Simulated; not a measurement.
# CrH₄ (triplet): correlated methods under varied settings at a displaced geometry (v2)

What do other methods and options give for CrH₄ (triplet) at this geometry, and how long do they take?

Program: an electronic-structure code, Gaussian basis. Level of theory: the settings change from run to run. These are calculated values, not measurements.

16 further runs of the same task are left out: 5 that didn't finish, 11 set aside as unsound or not needed.

## (1) The system

The geometry is a PBE0/def2-TZVP stationary point (not a proven minimum) with its atoms shifted at random (size 0.100 Å).

5 atoms, charge 0, spin multiplicity 3.

Atoms are counted from 1 here; the program's logs count them from 0.

Bond lengths: Cr1–H2 1.516 Å, Cr1–H3 1.661 Å, Cr1–H4 1.539 Å, Cr1–H5 1.643 Å. Angles: H2–Cr1–H3 108.0°, H2–Cr1–H4 108.9°, H2–Cr1–H5 120.5°, H3–Cr1–H4 105.7°, H3–Cr1–H5 106.6°, H4–Cr1–H5 106.2°.

## (2) CASCI(6,5)/STO-3G

Input file in.yaml:

```yaml
crystal:
  periodic: [false, false, false]
  atoms:
    - {symbol: Cr, position_ang: [0.006593, 0.003480, 0.000803]}
    - {symbol: H, position_ang: [0.761624, 0.933170, 0.930980]}
    - {symbol: H, position_ang: [-1.003171, -0.937578, 0.925498]}
    - {symbol: H, position_ang: [-0.916912, 0.842711, -0.900460]}
    - {symbol: H, position_ang: [0.818354, -1.017831, -0.997428]}
basis:
  gaussian: {orbitals: STO-3G, fitting: {mean_field: def2-universal-jkfit}}
magnetization: {spin_polarized: false, initial_magnetization: 2}
correlation: {active_space: {window: {electrons: 6, orbitals: 5}, fixed_orbitals: true}}
accuracy: high
```

Started as:

```bash
$ dft run in.yaml --threads 1 --pin off --events-out ev --progress --plain --max-ram 2393MiB
```

Standard output:

```text
Functional definition: HF
  name "HF"
  cite "Fock, Z. Phys. 61, 126 (1930) doi:10.1007/BF01340294"
  parent pbe
  exchange = exact_x
  correlation = 0
336 factors; integrals over basis functions are off by at most 1.3e-2 eV
mean field evaluation 1: about -28137.5184 eV, gradient 5.3e1 eV
mean field evaluation 2: about -28132.1668 eV, gradient 5.7e1 eV
mean field evaluation 4: about -28148.9603 eV, gradient 5.9e0 eV
mean field evaluation 8: about -28149.3538 eV, gradient 1.0e0 eV
mean field evaluation 16: about -28151.9813 eV, gradient 4.3e-2 eV
mean field evaluation 32: about -28151.7809 eV, gradient 1.4e0 eV
mean field evaluation 64: about -28150.5394 eV, gradient 1.9e0 eV
mean field evaluation 96: about -28149.3372 eV, gradient 9.5e-1 eV
mean field -28151.98135318 eV, -1034.5662326311 hartree, gradient 1.6e-8 eV, S^2 2.000000; 10 other end points of the search recorded, 0 dependent functions left out
reference -28151.98135318 eV, -1034.5662326311 hartree; 15, 13 occupied and 7, 9 virtual orbitals, 336 factors
state -28151.99298474 eV, -1034.5666600830 hartree
Total energy: -28151.99298474 eV, -1034.5666600830 hartree
```

Wall time 0.36 s (1 thread of AMD EPYC 9B45, shared host).

From the report: 100 determinants; active occupations 2.00, 2.00, 1.00, 1.00, 0.00.

## (3) BCCD/def2-SVP

Input file in.yaml:

```yaml
crystal:
  periodic: [false, false, false]
  atoms:
    - {symbol: Cr, position_ang: [0.006593, 0.003480, 0.000803]}
    - {symbol: H, position_ang: [0.761624, 0.933170, 0.930980]}
    - {symbol: H, position_ang: [-1.003171, -0.937578, 0.925498]}
    - {symbol: H, position_ang: [-0.916912, 0.842711, -0.900460]}
    - {symbol: H, position_ang: [0.818354, -1.017831, -0.997428]}
basis:
  gaussian: {orbitals: def2-SVP}
magnetization: {spin_polarized: true, initial_magnetization: 2}
hamiltonian: {xc: {name: r2SCAN}}
correlation: {method: bccd, electrons: outside_noble_gas}
output: {forces: true}
```

Launched as before.

Standard output, shortened:

```text
Functional definition: r2SCAN
  name "r2SCAN"
  cite "Furness, Kaplan, Ning, Perdew & Sun, J. Phys. Chem. Lett. 11, 8208 (2020) doi:10.1021/acs.jpclett.0c02405"
  cite "Furness, Kaplan, Ning, Perdew & Sun, J. Phys. Chem. Lett. 11, 9248 (2020) doi:10.1021/acs.jpclett.0c03077"
  parent r2scan
[...]
559 factors; integrals over basis functions are off by at most 6.3e-4 eV
[...]
mean field -28478.40255411 eV, -1046.5619905089 hartree, gradient 7.7e-6 eV, S^2 2.188727; 0 other end points of the search recorded, 0 dependent functions left out
9 core orbitals not correlated: weight in the atoms' cores, before any rotation towards them, 1.000 or more for the frozen orbitals, at most 0.000 for the correlated occupied ones
reference -28441.53339337 eV, -1045.2070738427 hartree; 6, 4 occupied and 36, 38 virtual orbitals, 559 factors
second order -7.31068949 eV of doubles, -0.89633079 eV of singles
cycle   1  -6.46099354 eV  change     1.6e0 eV  update   2.4e-1
[...]
cycle  20  -7.56708809 eV  change   -1.3e-6 eV  update   9.1e-7
WARN: the results are in doubt because among natural orbitals full CI differs from the method by -0.283 eV
[...]
Total energy: -28449.10048146 eV, -1045.4851592008 hartree
Atom 0 at     0.006593     0.003480     0.000803 Å, force    -0.693144    -1.798646    -0.201218 eV/Å
Atom 1 at     0.761624     0.933170     0.930980 Å, force     0.733084     0.645167     0.605271 eV/Å
Atom 2 at    -1.003171    -0.937578     0.925498 Å, force     0.392293     0.393117    -0.358299 eV/Å
Atom 3 at    -0.916912     0.842711    -0.900460 Å, force    -0.405480     0.408004    -0.377548 eV/Å
Atom 4 at     0.818354    -1.017831    -0.997428 Å, force    -0.026753     0.352357     0.331793 eV/Å
Dipole moment:     0.089647     0.047200     0.010937 e Å
In doubt: among natural orbitals full CI differs from the method by -0.283 eV
```

Run time: 6 s. Hardware: 1 thread of AMD EPYC 9B45, shared host; peak memory 0.27 GiB.

From the report: ⟨S²⟩ of the determinant 2.189 (pure triplet: 2.00); correlation -7.5671 eV; largest double amplitude 0.06. The program marks this result as in doubt; its last lines say why.

## (4) BCCD(T)/def2-SVP

in.yaml: that of step 3 with these lines changed.

```diff
@@ -11,4 +11,4 @@
 magnetization: {spin_polarized: true, initial_magnetization: 2}
-hamiltonian: {xc: {name: r2SCAN}}
-correlation: {method: bccd, electrons: outside_noble_gas}
+hamiltonian: {xc: {name: B3LYP}}
+correlation: {method: bccd_t, electrons: outside_noble_gas}
 output: {forces: true}
```

The command is unchanged.

Standard output, shortened:

```text
Functional definition: B3LYP
  name "B3LYP"
  cite "Stephens, Devlin, Chabalowski & Frisch, J. Phys. Chem. 98, 11623 (1994) doi:10.1021/j100096a001"
  cite "Becke, Phys. Rev. A 38, 3098 (1988) doi:10.1103/PhysRevA.38.3098"
  cite "Lee, Yang & Parr, Phys. Rev. B 37, 785 (1988) doi:10.1103/PhysRevB.37.785"
  cite "Vosko, Wilk & Nusair, Can. J. Phys. 58, 1200 (1980) doi:10.1139/p80-159"
[...]
559 factors; integrals over basis functions are off by at most 6.3e-4 eV
[...]
mean field -28479.60970197 eV, -1046.6063523748 hartree, gradient 4.1e-6 eV, S^2 2.234530; 0 other end points of the search recorded, 0 dependent functions left out
9 core orbitals not correlated: weight in the atoms' cores, before any rotation towards them, 1.000 or more for the frozen orbitals, at most 0.000 for the correlated occupied ones
reference -28441.77039710 eV, -1045.2157835691 hartree; 6, 4 occupied and 36, 38 virtual orbitals, 559 factors
second order -7.05671870 eV of doubles, -0.75558887 eV of singles
cycle   1  -6.35394200 eV  change     1.3e0 eV  update   2.2e-1
[...]
cycle  20  -7.33585231 eV  change   -1.1e-6 eV  update   8.4e-7
perturbative correction -0.47638058 eV, -0.0175066636 hartree
[...]
Total energy: -28449.58263000 eV, -1045.5028778326 hartree
Atom 0 at     0.006593     0.003480     0.000803 Å, force    -0.691594    -1.855301    -0.205967 eV/Å
Atom 1 at     0.761624     0.933170     0.930980 Å, force     0.777453     0.686239     0.650426 eV/Å
Atom 2 at    -1.003171    -0.937578     0.925498 Å, force     0.380202     0.377164    -0.344949 eV/Å
Atom 3 at    -0.916912     0.842711    -0.900460 Å, force    -0.451606     0.449129    -0.425038 eV/Å
Atom 4 at     0.818354    -1.017831    -0.997428 Å, force    -0.014454     0.342769     0.325528 eV/Å
Dipole moment:     0.091166     0.051691     0.011455 e Å
```

Wall time 5.5 s (1 thread of AMD EPYC 9B45, shared host); peak memory 0.26 GiB.

From the report: ⟨S²⟩ of the determinant 2.235 (pure triplet: 2.00); correlation -7.8122 eV; largest double amplitude 0.06.

## (5) All runs side by side

 † marks a result that the program doubts.

```
                               level         correlated  functions  energy (eV)    time
                   CASCI(6,5)/STO-3G                            22  -28151.9930  0.36 s
BCCD/def2-SVP (on r2SCAN orbitals) †  outside noble gas         51  -28449.1005     6 s
BCCD(T)/def2-SVP (on B3LYP orbitals)  outside noble gas         51  -28449.5826   5.5 s
```

## (6) Summary of results

```
quantity                                      value
    runs                                          3
quickest                  CASCI(6,5)/STO-3G, 0.36 s
 slowest  BCCD/def2-SVP (on r2SCAN orbitals) †, 6 s
```

In words: Total energies in different bases, with other cores or another treatment of relativity can't be set against each other. BCCD/def2-SVP (on r2SCAN orbitals) † took 17 times as long as CASCI(6,5)/STO-3G; the jobs differ in more than the method.
